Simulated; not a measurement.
# C2H6Ge2: a short trajectory

Aim: follow C2H6Ge2 for 20 steps with a Langevin thermostat (300 K) and see how far bonds stretch and how energy moves between motion and potential.

Method: BLYP/def2-SVP with D4 dispersion; program: unnamed code, Gaussian basis.

### Step 1. The relaxed structure

The structure was relaxed beforehand with PBE0-D4 in a triple-zeta def2 set.

SMILES `[GeH3][C]#[C][GeH3]`, 10 atoms, charge 0, spin multiplicity 1.

Atoms are counted from 1 here; the program's logs count them from 0.

Bond lengths: Ge1–C2 1.900 Å, Ge1–H5 1.533 Å, Ge1–H6 1.533 Å, Ge1–H7 1.533 Å, C2–C3 1.212 Å, C3–Ge4 1.900 Å, Ge4–H8 1.533 Å, Ge4–H9 1.533 Å, Ge4–H10 1.533 Å. Angles: C2–Ge1–H5 108.7°, C2–Ge1–H6 108.7°, C2–Ge1–H7 108.7°, H5–Ge1–H6 110.2°, H5–Ge1–H7 110.2°, H6–Ge1–H7 110.2°, Ge1–C2–C3 180.0°, C2–C3–Ge4 180.0°, C3–Ge4–H8 108.7°, C3–Ge4–H9 108.7°, C3–Ge4–H10 108.7°, H8–Ge4–H9 110.2°, H8–Ge4–H10 110.2°, H9–Ge4–H10 110.2°.

Geometry (Å):

```mol
C2H6Ge2
  3D, bonds by distance, orders not assigned

 10  9  0  0  0  0  0  0  0  0999 V2000
    0.9929    2.2833   -0.2704 Ge  0  0
    0.2456    0.5489   -0.0654 C   0  0
   -0.2308   -0.5584    0.0656 C   0  0
   -0.9762   -2.2935    0.2710 Ge  0  0
    0.1930    3.0415   -1.3363 H   0  0
    0.9115    3.0165    1.0738 H   0  0
    2.4555    2.1405   -0.7079 H   0  0
   -1.8640   -2.5950   -0.9423 H   0  0
   -1.8101   -2.3222    1.5574 H   0  0
    0.1659   -3.3128    0.3575 H   0  0
  1  2  8  0
  2  3  8  0
  3  4  8  0
  1  5  8  0
  1  6  8  0
  1  7  8  0
  4  8  8  0
  4  9  8  0
  4 10  8  0
M  END
```

### Step 2. Dynamics

File in.yaml:

```yaml
crystal:
  periodic: [false, false, false]
  atoms:
    - {symbol: Ge, position_ang: [0.992876, 2.283295, -0.270354]}
    - {symbol: C, position_ang: [0.245565, 0.548899, -0.065389]}
    - {symbol: C, position_ang: [-0.230791, -0.558383, 0.065586]}
    - {symbol: Ge, position_ang: [-0.976246, -2.293530, 0.270955]}
    - {symbol: H, position_ang: [0.193000, 3.041495, -1.336350]}
    - {symbol: H, position_ang: [0.911492, 3.016532, 1.073805]}
    - {symbol: H, position_ang: [2.455486, 2.140478, -0.707853]}
    - {symbol: H, position_ang: [-1.864028, -2.594961, -0.942306]}
    - {symbol: H, position_ang: [-1.810092, -2.322202, 1.557383]}
    - {symbol: H, position_ang: [0.165938, -3.312821, 0.357525]}
basis:
  gaussian: {orbitals: def2-SVP}
hamiltonian: {xc: {name: BLYP}, dispersion: d4}
md: {timestep: 0.5 fs, n_steps: 20, ensemble: nvt_langevin, temperature: 300, initial_velocities: maxwell_boltzmann, friction: 0.01, seed: 761}
```

Command:

```console
dft run in.yaml --threads 4 --pin off --events-out ev --progress --plain --max-ram 10444MiB
```

Log:

```text
Functional definition: BLYP
  name "BLYP"
  cite "Becke, Phys. Rev. A 38, 3098 (1988) doi:10.1103/PhysRevA.38.3098"
  cite "Lee, Yang & Parr, Phys. Rev. B 37, 785 (1988) doi:10.1103/PhysRevB.37.785"
  parameter beta = 0.0042
  parameter a = 0.04918
  parameter b = 0.132
  parameter c = 0.2533
  parameter d = 0.349
  exchange = b88_x(beta = beta)
  correlation = lyp_c(a = a, b = b, c = c, d = d)
1366 factors; their error is unknown
mean field evaluation 1: about -115184.3231 eV, gradient 5.8e1 eV
mean field evaluation 2: about -115164.6334 eV, gradient 1.0e2 eV
mean field evaluation 4: about -115191.9480 eV, gradient 6.4e0 eV
mean field evaluation 8: about -115192.0432 eV, gradient 2.7e-2 eV
mean field evaluation 16: about -115191.9682 eV, gradient 4.5e-5 eV
mean field -115191.96818842 eV, -4233.2267510041 hartree, gradient 4.5e-5 eV, S^2 0.000000; 0 other end points of the search recorded, 0 dependent functions left out
the calculation of the forces begins
reference -115191.96861754 eV, -4233.2267667739 hartree; 41, 41 occupied and 81, 81 virtual orbitals, 1366 factors
md step     0: t =     0.00 fs  T =   270.0 K  F+E_penalty+E_count = -115192.39876229 eV  E_kin = 0.349002 eV  (25 SCF iters)
these checks for a lower state are left out or cut short: starts, cluster_reference, orbital_swaps, neighbouring_geometries, increment
1366 factors; their error is unknown
mean field -115191.97270311 eV, -4233.2269169158 hartree, gradient 2.9e-5 eV, S^2 0.000000; 0 other end points of the search recorded, 0 dependent functions left out
the calculation of the forces begins
reference -115191.97313235 eV, -4233.2269326902 hartree; 41, 41 occupied and 81, 81 virtual orbitals, 1366 factors
md step     1: t =     0.50 fs  T =   255.9 K  F+E_penalty+E_count = -115192.40324161 eV  E_kin = 0.330829 eV  (26 SCF iters, 3 dispersion substeps)
these checks for a lower state are left out or cut short: starts, cluster_reference, orbital_swaps, neighbouring_geometries, increment
1366 factors; their error is unknown
mean field -115191.97252586 eV, -4233.2269104019 hartree, gradient 2.9e-5 eV, S^2 0.000000; 0 other end points of the search recorded, 0 dependent functions left out
the calculation of the forces begins
reference -115191.97295523 eV, -4233.2269261811 hartree; 41, 41 occupied and 81, 81 virtual orbitals, 1366 factors
md step     2: t =     1.00 fs  T =   254.6 K  F+E_penalty+E_count = -115192.40303397 eV  E_kin = 0.329152 eV  (26 SCF iters, 3 dispersion substeps)
these checks for a lower state are left out or cut short: starts, cluster_reference, orbital_swaps, neighbouring_geometries, increment
1366 factors; their error is unknown
mean field -115191.96896856 eV, -4233.2267796737 hartree, gradient 2.9e-5 eV, S^2 0.000000; 0 other end points of the search recorded, 0 dependent functions left out
the calculation of the forces begins
reference -115191.96939811 eV, -4233.2267954592 hartree; 41, 41 occupied and 81, 81 virtual orbitals, 1366 factors
md step     3: t =     1.50 fs  T =   254.4 K  F+E_penalty+E_count = -115192.39942385 eV  E_kin = 0.328897 eV  (25 SCF iters, 3 dispersion substeps)
these checks for a lower state are left out or cut short: starts, cluster_reference, orbital_swaps, neighbouring_geometries, increment
1366 factors; their error is unknown
mean field evaluation 32: about -115192.0375 eV, gradient 1.7e0 eV
mean field -115191.96301638 eV, -4233.2265609352 hartree, gradient 3.0e-5 eV, S^2 0.000000; 0 other end points of the search recorded, 0 dependent functions left out
the calculation of the forces begins
reference -115191.96344620 eV, -4233.2265767308 hartree; 41, 41 occupied and 81, 81 virtual orbitals, 1366 factors
md step     4: t =     2.00 fs  T =   247.3 K  F+E_penalty+E_count = -115192.39336582 eV  E_kin = 0.319718 eV  (25 SCF iters, 3 dispersion substeps)
these checks for a lower state are left out or cut short: starts, cluster_reference, orbital_swaps, neighbouring_geometries, increment
1366 factors; their error is unknown
mean field -115191.95350019 eV, -4233.2262112214 hartree, gradient 3.2e-5 eV, S^2 0.000000; 0 other end points of the search recorded, 0 dependent functions left out
the calculation of the forces begins
reference -115191.95393035 eV, -4233.2262270295 hartree; 41, 41 occupied and 81, 81 virtual orbitals, 1366 factors
md step     5: t =     2.50 fs  T =   231.5 K  F+E_penalty+E_count = -115192.38370757 eV  E_kin = 0.299177 eV  (26 SCF iters, 3 dispersion substeps)
these checks for a lower state are left out or cut short: starts, cluster_reference, orbital_swaps, neighbouring_geometries, increment
1366 factors; their error is unknown
mean field -115191.94002468 eV, -4233.2257160058 hartree, gradient 3.5e-5 eV, S^2 0.000000; 0 other end points of the search recorded, 0 dependent functions left out
the calculation of the forces begins
reference -115191.94045519 eV, -4233.2257318266 hartree; 41, 41 occupied and 81, 81 virtual orbitals, 1366 factors
md step     6: t =     3.00 fs  T =   224.7 K  F+E_penalty+E_count = -115192.37007983 eV  E_kin = 0.290395 eV  (26 SCF iters, 3 dispersion substeps)
these checks for a lower state are left out or cut short: starts, cluster_reference, orbital_swaps, neighbouring_geometries, increment
1366 factors; their error is unknown
mean field -115191.92438497 eV, -4233.2251412569 hartree, gradient 3.7e-5 eV, S^2 0.000000; 0 other end points of the search recorded, 0 dependent functions left out
the calculation of the forces begins
reference -115191.92481581 eV, -4233.2251570899 hartree; 41, 41 occupied and 81, 81 virtual orbitals, 1366 factors
md step     7: t =     3.50 fs  T =   205.7 K  F+E_penalty+E_count = -115192.35429549 eV  E_kin = 0.265874 eV  (26 SCF iters, 3 dispersion substeps)
these checks for a lower state are left out or cut short: starts, cluster_reference, orbital_swaps, neighbouring_geometries, increment
1366 factors; their error is unknown
mean field -115191.90822085 eV, -4233.2245472365 hartree, gradient 4.0e-5 eV, S^2 0.000000; 0 other end points of the search recorded, 0 dependent functions left out
the calculation of the forces begins
reference -115191.90865198 eV, -4233.2245630802 hartree; 41, 41 occupied and 81, 81 virtual orbitals, 1366 factors
md step     8: t =     4.00 fs  T =   183.3 K  F+E_penalty+E_count = -115192.33800122 eV  E_kin = 0.236896 eV  (26 SCF iters, 3 dispersion substeps)
these checks for a lower state are left out or cut short: starts, cluster_reference, orbital_swaps, neighbouring_geometries, increment
1366 factors; their error is unknown
mean field -115191.89219830 eV, -4233.2239584186 hartree, gradient 4.1e-5 eV, S^2 0.000000; 0 other end points of the search recorded, 0 dependent functions left out
the calculation of the forces begins
reference -115191.89262968 eV, -4233.2239742715 hartree; 41, 41 occupied and 81, 81 virtual orbitals, 1366 factors
md step     9: t =     4.50 fs  T =   176.3 K  F+E_penalty+E_count = -115192.32185608 eV  E_kin = 0.227900 eV  (26 SCF iters, 3 dispersion substeps)
these checks for a lower state are left out or cut short: starts, cluster_reference, orbital_swaps, neighbouring_geometries, increment
1366 factors; their error is unknown
mean field evaluation 64: about -115191.8772 eV, gradient 5.5e-2 eV
mean field -115191.87716824 eV, -4233.2234060741 hartree, gradient 4.3e-5 eV, S^2 0.000000; 0 other end points of the search recorded, 0 dependent functions left out
the calculation of the forces begins
reference -115191.87759985 eV, -4233.2234219354 hartree; 41, 41 occupied and 81, 81 virtual orbitals, 1366 factors
md step    10: t =     5.00 fs  T =   162.8 K  F+E_penalty+E_count = -115192.30670256 eV  E_kin = 0.210419 eV  (26 SCF iters, 3 dispersion substeps)
these checks for a lower state are left out or cut short: starts, cluster_reference, orbital_swaps, neighbouring_geometries, increment
1366 factors; their error is unknown
mean field -115191.86451499 eV, -4233.2229410758 hartree, gradient 4.4e-5 eV, S^2 0.000000; 0 other end points of the search recorded, 0 dependent functions left out
the calculation of the forces begins
reference -115191.86494678 eV, -4233.2229569436 hartree; 41, 41 occupied and 81, 81 virtual orbitals, 1366 factors
md step    11: t =     5.50 fs  T =   161.4 K  F+E_penalty+E_count = -115192.29394059 eV  E_kin = 0.208631 eV  (26 SCF iters, 3 dispersion substeps)
these checks for a lower state are left out or cut short: starts, cluster_reference, orbital_swaps, neighbouring_geometries, increment
1366 factors; their error is unknown
mean field -115191.85573623 eV, -4233.2226184624 hartree, gradient 4.5e-5 eV, S^2 0.000000; 0 other end points of the search recorded, 0 dependent functions left out
the calculation of the forces begins
reference -115191.85616813 eV, -4233.2226343343 hartree; 41, 41 occupied and 81, 81 virtual orbitals, 1366 factors
md step    12: t =     6.00 fs  T =   150.3 K  F+E_penalty+E_count = -115192.28508699 eV  E_kin = 0.194330 eV  (26 SCF iters, 3 dispersion substeps)
these checks for a lower state are left out or cut short: starts, cluster_reference, orbital_swaps, neighbouring_geometries, increment
1366 factors; their error is unknown
mean field -115191.85004425 eV, -4233.2224092860 hartree, gradient 4.5e-5 eV, S^2 0.000000; 0 other end points of the search recorded, 0 dependent functions left out
the calculation of the forces begins
reference -115191.85047621 eV, -4233.2224251601 hartree; 41, 41 occupied and 81, 81 virtual orbitals, 1366 factors
md step    13: t =     6.50 fs  T =   157.0 K  F+E_penalty+E_count = -115192.27934389 eV  E_kin = 0.202896 eV  (26 SCF iters, 3 dispersion substeps)
these checks for a lower state are left out or cut short: starts, cluster_reference, orbital_swaps, neighbouring_geometries, increment
1366 factors; their error is unknown
mean field -115191.84605438 eV, -4233.2222626607 hartree, gradient 4.5e-5 eV, S^2 0.000000; 0 other end points of the search recorded, 0 dependent functions left out
the calculation of the forces begins
reference -115191.84648633 eV, -4233.2222785346 hartree; 41, 41 occupied and 81, 81 virtual orbitals, 1366 factors
md step    14: t =     7.00 fs  T =   167.1 K  F+E_penalty+E_count = -115192.27532958 eV  E_kin = 0.215953 eV  (26 SCF iters, 3 dispersion substeps)
these checks for a lower state are left out or cut short: starts, cluster_reference, orbital_swaps, neighbouring_geometries, increment
1366 factors; their error is unknown
mean field -115191.84278767 eV, -4233.2221426116 hartree, gradient 4.5e-5 eV, S^2 0.000000; 0 other end points of the search recorded, 0 dependent functions left out
the calculation of the forces begins
reference -115191.84321954 eV, -4233.2221584825 hartree; 41, 41 occupied and 81, 81 virtual orbitals, 1366 factors
md step    15: t =     7.50 fs  T =   167.6 K  F+E_penalty+E_count = -115192.27206963 eV  E_kin = 0.216643 eV  (26 SCF iters, 3 dispersion substeps)
these checks for a lower state are left out or cut short: starts, cluster_reference, orbital_swaps, neighbouring_geometries, increment
1366 factors; their error is unknown
mean field evaluation 96: about -115191.8397 eV, gradient 4.5e-5 eV
mean field -115191.83974266 eV, -4233.2220307095 hartree, gradient 4.5e-5 eV, S^2 0.000000; 0 other end points of the search recorded, 0 dependent functions left out
the calculation of the forces begins
reference -115191.84017441 eV, -4233.2220465760 hartree; 41, 41 occupied and 81, 81 virtual orbitals, 1366 factors
md step    16: t =     8.00 fs  T =   162.1 K  F+E_penalty+E_count = -115192.26905622 eV  E_kin = 0.209591 eV  (26 SCF iters, 3 dispersion substeps)
these checks for a lower state are left out or cut short: starts, cluster_reference, orbital_swaps, neighbouring_geometries, increment
1366 factors; their error is unknown
mean field -115191.83728323 eV, -4233.2219403269 hartree, gradient 4.5e-5 eV, S^2 0.000000; 0 other end points of the search recorded, 0 dependent functions left out
the calculation of the forces begins
reference -115191.83771483 eV, -4233.2219561880 hartree; 41, 41 occupied and 81, 81 virtual orbitals, 1366 factors
md step    17: t =     8.50 fs  T =   151.9 K  F+E_penalty+E_count = -115192.26664143 eV  E_kin = 0.196366 eV  (26 SCF iters, 3 dispersion substeps)
these checks for a lower state are left out or cut short: starts, cluster_reference, orbital_swaps, neighbouring_geometries, increment
1366 factors; their error is unknown
mean field -115191.83557095 eV, -4233.2218774019 hartree, gradient 4.5e-5 eV, S^2 0.000000; 0 other end points of the search recorded, 0 dependent functions left out
the calculation of the forces begins
reference -115191.83600237 eV, -4233.2218932564 hartree; 41, 41 occupied and 81, 81 virtual orbitals, 1366 factors
md step    18: t =     9.00 fs  T =   162.6 K  F+E_penalty+E_count = -115192.26499051 eV  E_kin = 0.210117 eV  (26 SCF iters, 3 dispersion substeps)
these checks for a lower state are left out or cut short: starts, cluster_reference, orbital_swaps, neighbouring_geometries, increment
1366 factors; their error is unknown
mean field -115191.83518344 eV, -4233.2218631612 hartree, gradient 4.6e-5 eV, S^2 0.000000; 0 other end points of the search recorded, 0 dependent functions left out
the calculation of the forces begins
reference -115191.83561463 eV, -4233.2218790070 hartree; 41, 41 occupied and 81, 81 virtual orbitals, 1366 factors
1366 factors; their error is unknown
mean field evaluation 128: about -115191.8352 eV, gradient 1.9e-5 eV
mean field -115191.83518344 eV, -4233.2218631612 hartree, gradient 4.6e-5 eV, S^2 0.000000; 1 other end points of the search recorded, 0 dependent functions left out
the calculation of the forces begins
reference -115191.83561463 eV, -4233.2218790070 hartree; 41, 41 occupied and 81, 81 virtual orbitals, 1366 factors
md step    19: t =     9.50 fs  T =   156.0 K  F+E_penalty+E_count = -115192.26468949 eV  E_kin = 0.201684 eV  (27 SCF iters, 3 dispersion substeps)
these checks for a lower state are left out or cut short: starts, cluster_reference, orbital_swaps, neighbouring_geometries, increment
1366 factors; their error is unknown
mean field -115191.83475813 eV, -4233.2218475313 hartree, gradient 4.7e-5 eV, S^2 0.000000; 0 other end points of the search recorded, 0 dependent functions left out
the calculation of the forces begins
reference -115191.83518905 eV, -4233.2218633674 hartree; 41, 41 occupied and 81, 81 virtual orbitals, 1366 factors
1366 factors; their error is unknown
mean field -115191.83475813 eV, -4233.2218475313 hartree, gradient 4.7e-5 eV, S^2 0.000000; 1 other end points of the search recorded, 0 dependent functions left out
the calculation of the forces begins
reference -115191.83518905 eV, -4233.2218633674 hartree; 41, 41 occupied and 81, 81 virtual orbitals, 1366 factors
md step    20: t =    10.00 fs  T =   157.0 K  F+E_penalty+E_count = -115192.26436117 eV  E_kin = 0.202975 eV  (27 SCF iters, 3 dispersion substeps)
Total energy: -115192.26479209 eV, -4233.2376509879 hartree
Atom 0 at     0.981788     2.283865    -0.298963 Å, force     1.112187     0.375423     0.700950 eV/Å
Atom 1 at     0.282527     0.573964    -0.024279 Å, force    -0.956709    -1.269963    -0.120983 eV/Å
Atom 2 at    -0.247673    -0.542068     0.062813 Å, force     0.104721     0.329910     0.090904 eV/Å
Atom 3 at    -0.969199    -2.300779     0.277738 Å, force    -0.015353    -0.273880     0.541120 eV/Å
Atom 4 at     0.357025     2.950215    -1.543268 Å, force    -0.176216     0.217587     0.176994 eV/Å
Atom 5 at     0.920970     2.955258     1.147065 Å, force    -0.134888     0.135136    -0.794053 eV/Å
Atom 6 at     2.488751     1.985324    -0.594525 Å, force    -0.060984     0.281540    -0.046922 eV/Å
Atom 7 at    -1.738345    -2.745926    -0.980490 Å, force    -0.033825     0.027307    -0.181803 eV/Å
Atom 8 at    -1.961368    -2.383956     1.509372 Å, force     0.335956     0.136919    -0.338077 eV/Å
Atom 9 at     0.246761    -3.249374     0.528498 Å, force    -0.174888     0.040020    -0.028130 eV/Å
Dipole moment:    -0.054560     0.068721    -0.050033 e Å
```

It took 22 s on 4 threads of Arm Neoverse V2, shared host.

### Step 3. The trajectory

Step by step, with energies from the first frame:

```tsv
time (fs)	T (K)	potential (meV)	Ge1–H6 (Å)
0.0	270	0.0	1.533
0.5	256	-4.5	1.527
1.0	255	-4.3	1.522
1.5	254	-0.7	1.519
2.0	247	5.4	1.516
2.5	231	15.1	1.515
3.0	225	28.7	1.515
3.5	206	44.5	1.516
4.0	183	60.8	1.518
4.5	176	76.9	1.521
5.0	163	92.1	1.527
5.5	161	104.8	1.533
6.0	150	113.7	1.540
6.5	157	119.4	1.549
7.0	167	123.4	1.557
7.5	168	126.7	1.566
8.0	162	129.7	1.575
8.5	152	132.1	1.582
9.0	163	133.8	1.587
9.5	156	134.1	1.592
10.0	157	134.4	1.595
```

Positions (Å) and forces (eV/Å) at 10.0 fs:

```xyz
10

Ge    0.982    2.284   -0.299    1.112    0.375    0.701
C     0.283    0.574   -0.024   -0.957   -1.270   -0.121
C    -0.248   -0.542    0.063    0.105    0.330    0.091
Ge   -0.969   -2.301    0.278   -0.015   -0.274    0.541
H     0.357    2.950   -1.543   -0.176    0.218    0.177
H     0.921    2.955    1.147   -0.135    0.135   -0.794
H     2.489    1.985   -0.595   -0.061    0.282   -0.047
H    -1.738   -2.746   -0.980   -0.034    0.027   -0.182
H    -1.961   -2.384    1.509    0.336    0.137   -0.338
H     0.247   -3.249    0.528   -0.175    0.040   -0.028
```

### Step 4. Outcome

| quantity | value |
| --- | --- |
| length | 20 steps of 0.5 fs |
| temperature, first and last frame | 270, 157 K |
| temperature, second half | mean 160 K, from 150 to 168 K |
| swing of the potential | 139 meV |
| range of Ge1–H6 | 1.515 to 1.595 Å |

**Reading.** From 270 K at the start the temperature swings between 150 and 270 K: with 10 atoms it has no steady value yet; starting near a minimum, about half of the kinetic energy flows into the potential. Ge1–H6 swings most, by 0.08 Å; no bond breaks. A run of 10 fs gives no averages.
